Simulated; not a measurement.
# CdH2O2: one candidate structure, part 2 of 3

Aim: relax CdH2O2 from this start, structure reported for this formula (Cm, No. 8), and see where it ends.

DFT PBE, scalar-relativistic, plane waves, PAW. Earlier steps stand in the parts before.

## (3) Rough relaxation on the coarse mesh

File input.yaml:

```yaml
crystal:
  lattice:
    - [3.265163837, -5.1115, 0.0]
    - [3.265163837, 5.1115, 0.0]
    - [-1.6960470106, 0.0, 2.951377046]
  atoms:
    - { symbol: Cd, position: [0.15254, 0.84746, 0.0] }
    - { symbol: Cd, position: [0.84746, 0.15254, 0.0] }
    - { symbol: H, position: [0.332, 0.668, 0.5] }
    - { symbol: H, position: [0.668, 0.332, 0.5] }
    - { symbol: H, position: [0.5, 0.5, 0.668] }
    - { symbol: H, position: [0.666, 0.666, 0.416] }
    - { symbol: O, position: [0.115, 0.115, 0.626] }
    - { symbol: O, position: [0.1586, 0.5994, 0.384] }
    - { symbol: O, position: [0.5994, 0.1586, 0.384] }
    - { symbol: O, position: [0.687, 0.687, 0.745] }
basis:
  ecutwfc: 420
kpoints:
  mp_grid: { grid: [4, 4, 6] }
hamiltonian:
  xc: pbe
scf:
  occupations: { method: gaussian, width: 0.1 }
  lower_state_search: "off"
output:
  forces: true
  stress: true
  eigenvalues: true
relax:
  adjacent_minimum: "off"
  f_tol: 0.04
  max_steps: 70
  cell: { stress_tol: 0.4 }
```

Run with:

```sh
> dft run input.yaml --threads 1 --pin off --max-ram 2560MiB --backend cpu --events-out ev --progress --plain --runs-dir out
```

Log:

```text
Warning: RAYON_NUM_THREADS=1 ignored (pool sized by the plan → 1); use --threads N
Engine: dft, aarch64-unknown-linux-gnu
Pseudopotentials: kind: paw
Pseudopotential: Cd, paw, valence charge 20, recommended cutoff 420 eV (normal), Cd.paw
Pseudopotential: H, paw, valence charge 1, recommended cutoff 420 eV (normal), H.paw
Pseudopotential: O, paw, valence charge 6, recommended cutoff 420 eV (normal), O.paw
Functional definition: PBE
  parameter kappa = 0.804
  parameter beta = 0.06672455060314922
  exchange = pbe_x(kappa = kappa, mu = beta*pi^2/3)
  correlation = pbe_c(beta = beta)
Crystal: 10 atoms, lattice volume = 98.516 Å³
Basis set: ecut = 420 eV, 1917 PW (Γ), exchange–correlation on 90×90×48 points (8 copies of the dense FFT grid, shifted against one another)
Bands: 44, of which v1, the nominal top of the filled ones, is band 34 counted from 1 (33 counted from 0)
Symmetry: 2 space group operations
Space group: Cm (ITA 8), of the structure as read, at distance tolerance 4.6e-5 Å
k-points: 34 of 96 (time reversal used)
Non-local potential: Cd, projectors of the file, l = 0: 3, l = 1: 2, l = 2: 2, l = 3: 1
Non-local potential: H, projectors of the file, l = 0: 2, l = 1: 1
Non-local potential: O, projectors of the file, l = 0: 2, l = 1: 2, l = 2: 1
PAW form: soft (Blöchl's): semilocal exchange-correlation on the pseudo side does not see the compensation charge
PAW one-centre angular grid: Cd, 590 points (default); XC on 64 Gauss nodes
PAW one-centre angular grid: H, 110 points (default); XC on 64 Gauss nodes
PAW one-centre angular grid: O, 110 points (default); XC on 64 Gauss nodes
Initial density: superposition of atomic densities (neutral atoms: chi_scale 0, normalization atom), corrected by the library's trained network
Initial wavefunctions: pseudopotential atomic-orbital guess
Functional: x = pbe(κ = 0.804, μ = 0.2195149727645171), c = pbe(β = 0.06672455060314922)
SCF iter   1: F=—  HF=-18839.412754 eV  |F-HF|=—  |Δ(HF+E_count)|=         —  Δρ=2.32e-3  dr2=4.34e-3  ethr=1.77e-3  ⟨swp⟩=6.1  Hψ=5616  notcnv=0  defer=30
preconditioner: auto → Resta (q_TF=auto, 2.565 Å⁻¹)  ε∞=4.3  [insulator: Δε(μ)=0.202 eV  Ē_g=14.828 eV  σ=0.100 eV  W_gap=0.84  n_scr=34 (ndim 8)  ℏωp=27.0 eV  f_vac=0.092  D(μ)=0.14/eV (n_scr^D=0)  ε∞_Penn≈4.3]
SCF iter   2: F=—  HF=-18839.409998 eV  |F-HF|=—  |Δ(HF+E_count)|=   2.76e-3  Δρ=1.51e-3  dr2=1.38e-3  ethr=6.38e-6  ⟨swp⟩=2.6  Hψ=2723  notcnv=0  defer=44
SCF iter   3: F=—  HF=-18839.409832 eV  |F-HF|=—  |Δ(HF+E_count)|=   1.66e-4  Δρ=6.94e-4  dr2=3.77e-4  ethr=2.02e-6  ⟨swp⟩=2.0  Hψ=2124  notcnv=0  defer=44
SCF iter   4: F=—  HF=-18839.409581 eV  |F-HF|=—  |Δ(HF+E_count)|=   2.51e-4  Δρ=3.73e-4  dr2=1.24e-4  ethr=5.55e-7  ⟨swp⟩=2.0  Hψ=2082  notcnv=0  defer=44
SCF iter   5: F=—  HF=-18839.409493 eV  |F-HF|=—  |Δ(HF+E_count)|=   8.74e-5  Δρ=1.06e-4  dr2=1.91e-5  ethr=1.82e-7  ⟨swp⟩=2.0  Hψ=2167  notcnv=0  defer=44
SCF iter   6: F=—  HF=-18839.409491 eV  |F-HF|=—  |Δ(HF+E_count)|=   2.41e-6  Δρ=3.69e-5  dr2=2.04e-6  ethr=2.81e-8  ⟨swp⟩=2.0  Hψ=2103  notcnv=0  defer=44
SCF iter   7: F=—  HF=-18839.409492 eV  |F-HF|=—  |Δ(HF+E_count)|=   7.04e-7  Δρ=2.35e-5  dr2=4.39e-7  ethr=2.99e-9  ⟨swp⟩=2.1  Hψ=2220  notcnv=0  defer=44
SCF iter   8: F=-18839.409492 eV  HF=-18839.409492 eV  |F-HF|=3.03e-8  |Δ(HF+E_count)|=   5.31e-8  Δρ=8.90e-6  dr2=5.45e-8  ethr=1.47e-10  ⟨swp⟩=9.9  Hψ=7156  notcnv=0
SCF 1 converged in 8 iterations: F = -18839.409492 eV  dr2 = 5.45e-8
relax step   1: F+E_penalty+E_count = -18839.40949173 eV  Δ(F+E_penalty+E_count) = +0.000e0 eV  max|allowed force component| = 4.692e0 eV/Å  Δτ_max = 0.0000 Å  P = +9.396 GPa  Ω = 98.516 Å³  (8 SCF iters, dr2 threshold 1.00e-7 eV, accepted)
Crystal: 10 atoms, lattice volume = 104.499 Å³
Basis set: ecut = 420 eV, 2067 PW (Γ), exchange–correlation on 90×90×48 points (8 copies of the dense FFT grid, shifted against one another)
Initial density: handed on by an earlier stage of this run
Initial wavefunctions: those handed on with the density
iter 1 solved again at ethr=1.39e-3 eV; its pass at ethr=3.10e-3 eV (dr2=9.48e-1 eV) is discarded
SCF iter   1: F=—  HF=-18841.439419 eV  |F-HF|=—  |Δ(HF+E_count)|=         —  Δρ=3.73e-2  dr2=9.51e-1  ethr=1.39e-3  ⟨swp⟩=1.5  Hψ=7892  notcnv=0
preconditioner: auto → Resta (q_TF=auto, 2.540 Å⁻¹)  ε∞=4.3  [insulator: Δε(μ)=0.444 eV  Ē_g=14.525 eV  σ=0.100 eV  W_gap=1.00  n_scr=34 (ndim 8)  ℏωp=26.2 eV  f_vac=0.126  D(μ)=0.00/eV (n_scr^D=0)  ε∞_Penn≈4.3]
SCF iter   2: F=—  HF=-18841.186309 eV  |F-HF|=—  |Δ(HF+E_count)|=   2.53e-1  Δρ=1.61e-2  dr2=1.41e-1  ethr=1.39e-3  ⟨swp⟩=2.2  Hψ=2389  notcnv=0
SCF iter   3: F=—  HF=-18841.159022 eV  |F-HF|=—  |Δ(HF+E_count)|=   2.73e-2  Δρ=6.60e-3  dr2=2.85e-2  ethr=2.07e-4  ⟨swp⟩=2.1  Hψ=2690  notcnv=0  defer=141
SCF iter   4: F=—  HF=-18841.156979 eV  |F-HF|=—  |Δ(HF+E_count)|=   2.04e-3  Δρ=2.44e-3  dr2=5.87e-3  ethr=4.19e-5  ⟨swp⟩=2.1  Hψ=2194  notcnv=0  defer=141
SCF iter   5: F=—  HF=-18841.157083 eV  |F-HF|=—  |Δ(HF+E_count)|=   1.04e-4  Δρ=1.67e-3  dr2=2.55e-3  ethr=8.63e-6  ⟨swp⟩=2.0  Hψ=2137  notcnv=0  defer=141
SCF iter   6: F=—  HF=-18841.156780 eV  |F-HF|=—  |Δ(HF+E_count)|=   3.03e-4  Δρ=2.98e-4  dr2=1.46e-4  ethr=3.75e-6  ⟨swp⟩=2.0  Hψ=2287  notcnv=0  defer=141
SCF iter   7: F=—  HF=-18841.156854 eV  |F-HF|=—  |Δ(HF+E_count)|=   7.36e-5  Δρ=8.19e-5  dr2=6.70e-6  ethr=2.15e-7  ⟨swp⟩=2.0  Hψ=2269  notcnv=0  defer=141
SCF iter   8: F=—  HF=-18841.156858 eV  |F-HF|=—  |Δ(HF+E_count)|=   4.55e-6  Δρ=3.26e-5  dr2=1.08e-6  ethr=1.47e-9  ⟨swp⟩=10.0  Hψ=7435  notcnv=0
SCF iter   9: F=-18841.156859 eV  HF=-18841.156859 eV  |F-HF|=6.98e-9  |Δ(HF+E_count)|=   8.03e-7  Δρ=1.86e-5  dr2=2.60e-7  ethr=1.47e-9  ⟨swp⟩=5.8  Hψ=5638  notcnv=0
SCF 2 converged in 9 iterations: F = -18841.156859 eV  dr2 = 2.60e-7
relax step   2: F+E_penalty+E_count = -18841.15685900 eV  Δ(F+E_penalty+E_count) = -1.747e0 eV  max|allowed force component| = 2.037e0 eV/Å  Δτ_max = 0.1480 Å  P = +0.236 GPa  Ω = 104.499 Å³  energy of the carried Pulay correction = -2.341e-2 eV  (9 SCF iters, dr2 threshold 1.00e-6 eV, accepted)
Crystal: 10 atoms, lattice volume = 106.901 Å³
Basis set: ecut = 420 eV, 2095 PW (Γ), exchange–correlation on 90×90×48 points (8 copies of the dense FFT grid, shifted against one another)
iter 1 solved again at ethr=1.44e-3 eV; its pass at ethr=3.10e-3 eV (dr2=9.78e-1 eV) is discarded
SCF iter   1: F=—  HF=-18841.813655 eV  |F-HF|=—  |Δ(HF+E_count)|=         —  Δρ=4.01e-2  dr2=9.84e-1  ethr=1.44e-3  ⟨swp⟩=1.3  Hψ=7636  notcnv=0
preconditioner: auto → Resta (q_TF=auto, 2.530 Å⁻¹)  ε∞=4.2  [insulator: Δε(μ)=0.536 eV  Ē_g=14.524 eV  σ=0.100 eV  W_gap=1.00  n_scr=30 (ndim 8)  ℏωp=25.9 eV  f_vac=0.132  D(μ)=0.00/eV (n_scr^D=0)  ε∞_Penn≈4.2]
SCF iter   2: F=—  HF=-18841.552222 eV  |F-HF|=—  |Δ(HF+E_count)|=   2.61e-1  Δρ=1.81e-2  dr2=1.64e-1  ethr=1.44e-3  ⟨swp⟩=2.1  Hψ=2486  notcnv=0
SCF iter   3: F=—  HF=-18841.525362 eV  |F-HF|=—  |Δ(HF+E_count)|=   2.69e-2  Δρ=6.08e-3  dr2=2.41e-2  ethr=2.41e-4  ⟨swp⟩=2.0  Hψ=2720  notcnv=0  defer=136
SCF iter   4: F=—  HF=-18841.523860 eV  |F-HF|=—  |Δ(HF+E_count)|=   1.50e-3  Δρ=2.01e-3  dr2=3.81e-3  ethr=3.54e-5  ⟨swp⟩=2.0  Hψ=2263  notcnv=0  defer=136
SCF iter   5: F=—  HF=-18841.524343 eV  |F-HF|=—  |Δ(HF+E_count)|=   4.83e-4  Δρ=9.84e-4  dr2=9.12e-4  ethr=5.60e-6  ⟨swp⟩=2.2  Hψ=1854  notcnv=0  defer=136
SCF iter   6: F=—  HF=-18841.524285 eV  |F-HF|=—  |Δ(HF+E_count)|=   5.82e-5  Δρ=3.92e-4  dr2=1.98e-4  ethr=1.34e-6  ⟨swp⟩=2.0  Hψ=2281  notcnv=0  defer=136
SCF iter   7: F=—  HF=-18841.524321 eV  |F-HF|=—  |Δ(HF+E_count)|=   3.57e-5  Δρ=2.75e-4  dr2=6.93e-5  ethr=2.91e-7  ⟨swp⟩=2.2  Hψ=2164  notcnv=0  defer=136
SCF iter   8: F=—  HF=-18841.524317 eV  |F-HF|=—  |Δ(HF+E_count)|=   3.55e-6  Δρ=4.42e-5  dr2=2.21e-6  ethr=1.02e-7  ⟨swp⟩=2.0  Hψ=2150  notcnv=0  defer=136
SCF iter   9: F=-18841.524321 eV  HF=-18841.524320 eV  |F-HF|=5.30e-7  |Δ(HF+E_count)|=   3.07e-6  Δρ=1.75e-5  dr2=3.24e-7  ethr=1.47e-9  ⟨swp⟩=9.9  Hψ=7008  notcnv=0
SCF 3 converged in 9 iterations: F = -18841.524321 eV  dr2 = 3.24e-7
relax step   3: F+E_penalty+E_count = -18841.52432101 eV  Δ(F+E_penalty+E_count) = -3.675e-1 eV  max|allowed force component| = 1.670e0 eV/Å  Δτ_max = 0.1688 Å  P = -1.981 GPa  Ω = 106.901 Å³  energy of the carried Pulay correction = -3.243e-2 eV  (9 SCF iters, dr2 threshold 1.00e-6 eV, accepted)
[... from here on, the SCF cycles and remarks between the steps are left out ...]
relax step   4: F+E_penalty+E_count = -18841.79646656 eV  Δ(F+E_penalty+E_count) = -2.721e-1 eV  max|allowed force component| = 2.532e-1 eV/Å  Δτ_max = 0.2000 Å  P = -0.796 GPa  Ω = 106.681 Å³  energy of the carried Pulay correction = -3.161e-2 eV  (9 SCF iters, dr2 threshold 1.00e-6 eV, accepted)
relax step   5: F+E_penalty+E_count = -18841.84601926 eV  Δ(F+E_penalty+E_count) = -4.955e-2 eV  max|allowed force component| = 3.431e-1 eV/Å  Δτ_max = 0.0839 Å  P = -0.006 GPa  Ω = 105.561 Å³  energy of the carried Pulay correction = -2.743e-2 eV  (8 SCF iters, dr2 threshold 1.00e-6 eV, accepted)
relax step   6: F+E_penalty+E_count = -18841.89579234 eV  Δ(F+E_penalty+E_count) = -4.977e-2 eV  max|allowed force component| = 7.619e-1 eV/Å  Δτ_max = 0.1961 Å  P = +1.104 GPa  Ω = 104.074 Å³  energy of the carried Pulay correction = -2.179e-2 eV  (8 SCF iters, dr2 threshold 1.00e-6 eV, accepted)
relax step   7: F+E_penalty+E_count = -18841.90625156 eV  Δ(F+E_penalty+E_count) = -1.046e-2 eV  max|allowed force component| = 2.203e-1 eV/Å  Δτ_max = 0.0667 Å  P = +0.156 GPa  Ω = 105.019 Å³  energy of the carried Pulay correction = -2.538e-2 eV  (8 SCF iters, dr2 threshold 1.00e-6 eV, accepted)
relax step   8: F+E_penalty+E_count = -18841.90841425 eV  Δ(F+E_penalty+E_count) = -2.163e-3 eV  max|allowed force component| = 1.394e-1 eV/Å  Δτ_max = 0.1061 Å  P = -0.243 GPa  Ω = 105.448 Å³  energy of the carried Pulay correction = -2.700e-2 eV  (8 SCF iters, dr2 threshold 1.00e-6 eV, accepted)
relax step   9: F+E_penalty+E_count = -18841.91734474 eV  Δ(F+E_penalty+E_count) = -8.930e-3 eV  max|allowed force component| = 7.115e-2 eV/Å  Δτ_max = 0.0395 Å  P = -0.077 GPa  Ω = 105.161 Å³  energy of the carried Pulay correction = -2.592e-2 eV  (7 SCF iters, dr2 threshold 1.00e-6 eV, accepted)
relax step  10: F+E_penalty+E_count = -18841.91861415 eV  Δ(F+E_penalty+E_count) = -1.269e-3 eV  max|allowed force component| = 2.507e-2 eV/Å  Δτ_max = 0.0216 Å  P = -0.002 GPa  Ω = 105.072 Å³  energy of the carried Pulay correction = -2.558e-2 eV  (6 SCF iters, dr2 threshold 3.16e-7 eV, accepted)
relax step  11: F+E_penalty+E_count = -18841.99833872 eV  Δ(F+E_penalty+E_count) = -7.972e-2 eV  max|allowed force component| = 2.058e-2 eV/Å  Δτ_max = 0.0000 Å  P = +0.966 GPa  Ω = 105.072 Å³  stress off target by 1.74e0 GPa  SCF on the basis re-selected at this cell (its energy is not comparable with the rows above)  (7 SCF iters)
relax step  12: F+E_penalty+E_count = -18841.99450369 eV  Δ(F+E_penalty+E_count) = +3.835e-3 eV  max|allowed force component| = 1.694e-1 eV/Å  Δτ_max = 0.0644 Å  P = -0.451 GPa  Ω = 107.444 Å³  energy of the carried Pulay correction = -9.840e-3 eV  (8 SCF iters, dr2 threshold 1.00e-6 eV, accepted)
relax step  13: F+E_penalty+E_count = -18842.00425885 eV  Δ(F+E_penalty+E_count) = -9.755e-3 eV  max|allowed force component| = 1.167e-1 eV/Å  Δτ_max = 0.0830 Å  P = -0.032 GPa  Ω = 106.738 Å³  energy of the carried Pulay correction = -6.677e-3 eV  (7 SCF iters, dr2 threshold 1.00e-6 eV, accepted)
relax step  14: F+E_penalty+E_count = -18842.00274365 eV  Δ(F+E_penalty+E_count) = +1.515e-3 eV  max|allowed force component| = 2.076e-1 eV/Å  Δτ_max = 0.0578 Å  P = -0.197 GPa  Ω = 106.726 Å³  energy of the carried Pulay correction = -6.724e-3 eV  (7 SCF iters, dr2 threshold 8.51e-7 eV, rejected (line search))
relax step  15: F+E_penalty+E_count = -18842.00833884 eV  Δ(F+E_penalty+E_count) = -4.080e-3 eV  max|allowed force component| = 3.135e-2 eV/Å  Δτ_max = 0.0289 Å  P = -0.007 GPa  Ω = 106.694 Å³  energy of the carried Pulay correction = -6.545e-3 eV  (9 SCF iters, accepted)
iter 1 solved again at ethr=2.41e-7 eV; its pass at ethr=3.10e-3 eV (dr2=1.64e-4 eV) is discarded
SCF iter   1: F=—  HF=-18842.017302 eV  |F-HF|=—  |Δ(HF+E_count)|=         —  Δρ=3.30e-4  dr2=1.23e-5  ethr=2.41e-7  ⟨swp⟩=3.4  Hψ=9360  notcnv=0
preconditioner: auto → Resta (q_TF=auto, 2.531 Å⁻¹)  ε∞=4.1  [insulator: Δε(μ)=0.968 eV  Ē_g=14.760 eV  σ=0.100 eV  W_gap=1.00  n_scr=30 (ndim 8)  ℏωp=25.9 eV  f_vac=0.131  D(μ)=0.00/eV (n_scr^D=0)  ε∞_Penn≈4.1]
SCF iter   2: F=—  HF=-18842.017880 eV  |F-HF|=—  |Δ(HF+E_count)|=   5.79e-4  Δρ=1.66e-4  dr2=3.34e-6  ethr=1.81e-8  ⟨swp⟩=2.2  Hψ=2343  notcnv=0
SCF iter   3: F=—  HF=-18842.018076 eV  |F-HF|=—  |Δ(HF+E_count)|=   1.95e-4  Δρ=4.77e-5  dr2=6.68e-7  ethr=4.92e-9  ⟨swp⟩=2.0  Hψ=2380  notcnv=0
SCF iter   4: F=—  HF=-18842.018085 eV  |F-HF|=—  |Δ(HF+E_count)|=   9.11e-6  Δρ=7.56e-6  dr2=4.13e-8  ethr=9.82e-10  ⟨swp⟩=2.1  Hψ=2282  notcnv=0
SCF iter   5: F=-18842.018085 eV  HF=-18842.018085 eV  |F-HF|=1.74e-8  |Δ(HF+E_count)|=   1.31e-8  Δρ=2.51e-6  dr2=2.65e-9  ethr=9.41e-12  ⟨swp⟩=6.1  Hψ=5548  notcnv=0
SCF 16 converged in 5 iterations: F = -18842.018085 eV  dr2 = 2.65e-9
relax step  16: F+E_penalty+E_count = -18842.01808468 eV  Δ(F+E_penalty+E_count) = -9.746e-3 eV  max|allowed force component| = 3.063e-2 eV/Å  Δτ_max = 0.0000 Å  P = +0.041 GPa  Ω = 106.694 Å³  stress off target by 1.98e-1 GPa  SCF on the basis re-selected at this cell (its energy is not comparable with the rows above)  (5 SCF iters)
basis re-selected at this cell: Δ(F+E_penalty+E_count) = -9.746e-3 eV, ΔP = +0.048 GPa vs the last step (what re-selecting the basis moved, of the pressure what is left beyond the Pulay correction that the steps carried, after the strain that the cell walked since its last selection, with what the two solves' SCF thresholds leave and, on support functions, any second-order correction that the steps lacked; it is no measure of the basis error at this ecutwfc). This SCF's stress stands 1.98e-1 GPa from its target on what of the cell is left free (relax.cell.stress_tol is 4.00e-1 GPa) and its largest allowed force component is 3.06e-2 eV/Å (relax.f_tol is 4.00e-2 eV/Å): within both
SCF converged after 5 iterations
Free energy (F): -18842.018085 eV
Harris-Foulkes:  -18842.018085 eV  (|F-HF|=1.74e-8)
Internal energy: -18842.018085 eV  (E = F + TS)
E sigma→0 (E₀):  -18842.018085 eV
Fermi energy:    6.186717 eV
--- Per-component energies (eV) ---
  E_band       = -1102.136886
  E_kinetic    = 1763.121435
  E_local      = -9523.618069  (includes V_loc(G=0)·N_el)
  E_nonlocal   = 270.463827
  E_hartree    = 4241.348389
  E_xc         = -681.450501
  E_vxc        = -862.030624  (∫ρ·V_xc dr)
  E_paw        = -8805.434094  (= ΣΔE_a)
  E_vpaw       = -1232.775336  (= ΣTr[D̂ρ^β])
  E_aug_tail   = 0.005070  (compensation charges beyond the density's cutoff)
  E_ewald      = -6106.454142
  E_smearing   = -0.000000  (= −TS)
  E_closure    = 0.000000  (closes the sum)
  Σ components = -18842.018085   (vs F -18842.018085, Δ=0.00e0)
--- Forces (eV/Å), atoms counted from 1 ---
  atom   1  Cd    -0.00181461    -0.01903715    -0.00034084
  atom   2  Cd    -0.00181461     0.01903715    -0.00034084
  atom   3  H      0.00529768    -0.01344277     0.00298521
  atom   4  H      0.00529768     0.01344277     0.00298521
  atom   5  H     -0.00898949     0.00000000     0.01851820
  atom   6  H      0.01418607    -0.00000000    -0.03063025
  atom   7  O     -0.00605796     0.00000000     0.00625824
  atom   8  O     -0.00002389     0.00404249    -0.00864375
  atom   9  O     -0.00002389    -0.00404249    -0.00864375
  atom  10  O     -0.00604496     0.00000000     0.01782930
  max |Σ_I F_I| component: 2.33e-5 eV/Å
--- Stress (GPa, compression-positive) ---
       -0.050496       0.000000       0.178078
        0.000000       0.154061      -0.000000
        0.178077      -0.000000       0.017989
  P = ⅓ Tr σ = 0.0405 GPa (0.405 kbar)
--- Band table (eV; the first three rows and the last of 34) ---
  k-point 0: bands = ["-94.6404", "-94.6399", "-55.8163", "-55.8143", "-55.7097", "-55.7035", "-55.6786", "-55.6757", "-14.1145", "-12.8212", "-12.5806", "-10.5572", "-1.7592", "-1.6171", "-1.3046", "-1.1656", "-1.1104", "-0.8577", "-0.7371", "-0.7136", "-0.5923", "-0.5255", "-0.5114", "0.4959", "0.6379", "1.4374", "1.6582", "3.5763", "4.1947", "4.3229", "4.4991", "4.6016", "4.8945", "5.6212", "6.6675", "11.3030", "11.3315", "11.4779", "13.3619", "13.4041", "14.4367", "15.7400", "17.5701", "17.8485"]
  k-point 1: bands = ["-94.6403", "-94.6398", "-55.8162", "-55.8142", "-55.7100", "-55.7041", "-55.6807", "-55.6775", "-14.0590", "-12.7743", "-12.5652", "-10.5239", "-1.8666", "-1.4546", "-1.3051", "-1.0452", "-1.0448", "-0.9205", "-0.8205", "-0.7603", "-0.6244", "-0.5932", "-0.4542", "0.5816", "0.6785", "1.4515", "1.6431", "3.4201", "3.5852", "3.8962", "4.2718", "4.7329", "4.9107", "5.2498", "7.8872", "11.6003", "11.7544", "12.3284", "13.1954", "13.5538", "14.5554", "15.9852", "16.7696", "17.1904"]
  k-point 2: bands = ["-94.6401", "-94.6396", "-55.8160", "-55.8139", "-55.7109", "-55.7057", "-55.6846", "-55.6806", "-13.9447", "-12.6809", "-12.5338", "-10.4498", "-2.1713", "-1.2698", "-1.2502", "-1.1413", "-1.0768", "-0.8819", "-0.7681", "-0.7170", "-0.5987", "-0.4816", "-0.4637", "0.6719", "0.7585", "1.1085", "2.0856", "2.6265", "3.3938", "3.5748", "3.6610", "4.4456", "5.0855", "5.3067", "9.7523", "11.1461", "12.1098", "13.1808", "13.8267", "14.3361", "14.6698", "14.8957", "16.1931", "16.4608"]
  k-point 33: bands = ["-94.6400", "-94.6395", "-55.8160", "-55.8136", "-55.7115", "-55.7069", "-55.6862", "-55.6819", "-13.8826", "-12.6668", "-12.4894", "-10.4076", "-2.3791", "-1.3955", "-1.3242", "-1.1834", "-0.9260", "-0.8465", "-0.7933", "-0.6622", "-0.5586", "-0.3605", "-0.3344", "0.7098", "0.8232", "1.0950", "2.0748", "2.5074", "2.9575", "3.5503", "3.9950", "4.0313", "4.9529", "5.3362", "10.9610", "11.1485", "11.5998", "12.9411", "13.7077", "14.2367", "14.7005", "15.6752", "16.1187", "16.2016"]
--- Relaxed structure (14 steps of the walk, 13 accepted, 2 SCFs on fresh bases) ---
  F+E_penalty+E_count = -18842.01808468 eV   max|allowed force component| = 3.063e-2 eV/Å   (the final SCF, on the basis selected at the relaxed cell)
  cell:  # Å, volume = 106.6940 Å³
    - [3.0953784933898745, -5.640955235284988, 0.22333421606392215]
    - [3.0953784933898745, 5.640955235284988, 0.22333421606392215]
    - [-1.4059827287962103, 1.2926960715314402e-17, 2.9537844269841442]
  atoms:
    - { symbol: Cd, position: [0.20884535221857944, 0.9314892533801841, 0.02878130551727917] }
    - { symbol: Cd, position: [0.9314892533801841, 0.20884535221857956, 0.02878130551727917] }
    - { symbol: H, position: [0.3311678628748465, 0.6902011663540972, 0.5104276614732389] }
    - { symbol: H, position: [0.6902011663540972, 0.3311678628748465, 0.5104276614732389] }
    - { symbol: H, position: [0.4140275626414358, 0.4140275626414358, 0.6484634721310576] }
    - { symbol: H, position: [0.5963586404961546, 0.5963586404961546, 0.3952639088258918] }
    - { symbol: O, position: [0.15442837798274747, 0.15442837798274747, 0.5967768822845765] }
    - { symbol: O, position: [0.15806596212247714, 0.6514394992257125, 0.4077691970419459] }
    - { symbol: O, position: [0.6514394992257125, 0.15806596212247714, 0.4077691970419459] }
    - { symbol: O, position: [0.5899763227037649, 0.5899763227037649, 0.6885394086935458] }
```

Wall time 5.5 min (1 thread of Arm Neoverse V1, shared host); peak memory 0.41 GiB.

Relaxation path:

```
step  E - E(step 1) (eV/cell)  largest force component (eV/Å)  pressure (GPa)  volume (Å³)
   1                   0.0000                          4.6917            9.40        98.52
   2                  -1.7474                          2.0367            0.24       104.50
   3                  -2.1148                          1.6705           -1.98       106.90
   4                  -2.3870                          0.2532           -0.80       106.68
   5                  -2.4365                          0.3431           -0.01       105.56
   6                  -2.4863                          0.7619            1.10       104.07
   7                  -2.4968                          0.2203            0.16       105.02
   8                  -2.4989                          0.1394           -0.24       105.45
   9                  -2.5079                          0.0712           -0.08       105.16
  10                  -2.5091                          0.0251            0.00       105.07
  11                  -2.5888                          0.0206            0.97       105.07
  12                  -2.5850                          0.1694           -0.45       107.44
  13                  -2.5948                          0.1167           -0.03       106.74
  14                  -2.5933                          0.2076           -0.20       106.73
  15                  -2.5988                          0.0314           -0.01       106.69
  16                  -2.6086                          0.0306            0.04       106.69
```

Step 1 is the start. Steps 11, 16 each repeat the geometry before them on a plane-wave basis chosen anew, so the energy can jump there without any move. Step 14 was tried and not accepted. The walk judges its steps with a correction for the finite basis (Pulay term) that this column leaves out, so accepted steps can climb here and lower ones be refused.

Lengths and angles in the start's conventional setting:

|  | before | after | change |
| --- | --- | --- | --- |
| a (Å) | 6.530 | 6.207 | -5.0 % |
| b (Å) | 10.223 | 11.282 | +10.4 % |
| c (Å) | 3.404 | 3.271 | -3.9 % |
| β (°) | 119.88 | 111.33 | -7.1 % |
| volume (Å³/atom) | 9.85 | 10.67 | +8.3 % |
| shortest distance (Å) | 0.870 | 0.975 | +12.1 % |
| space group (0.01 Å) | Cm | Cm | same |

The run keeps the 2 symmetry operations of the start, so it could not have lowered the symmetry.

(Part 2 of 3 ends here.)
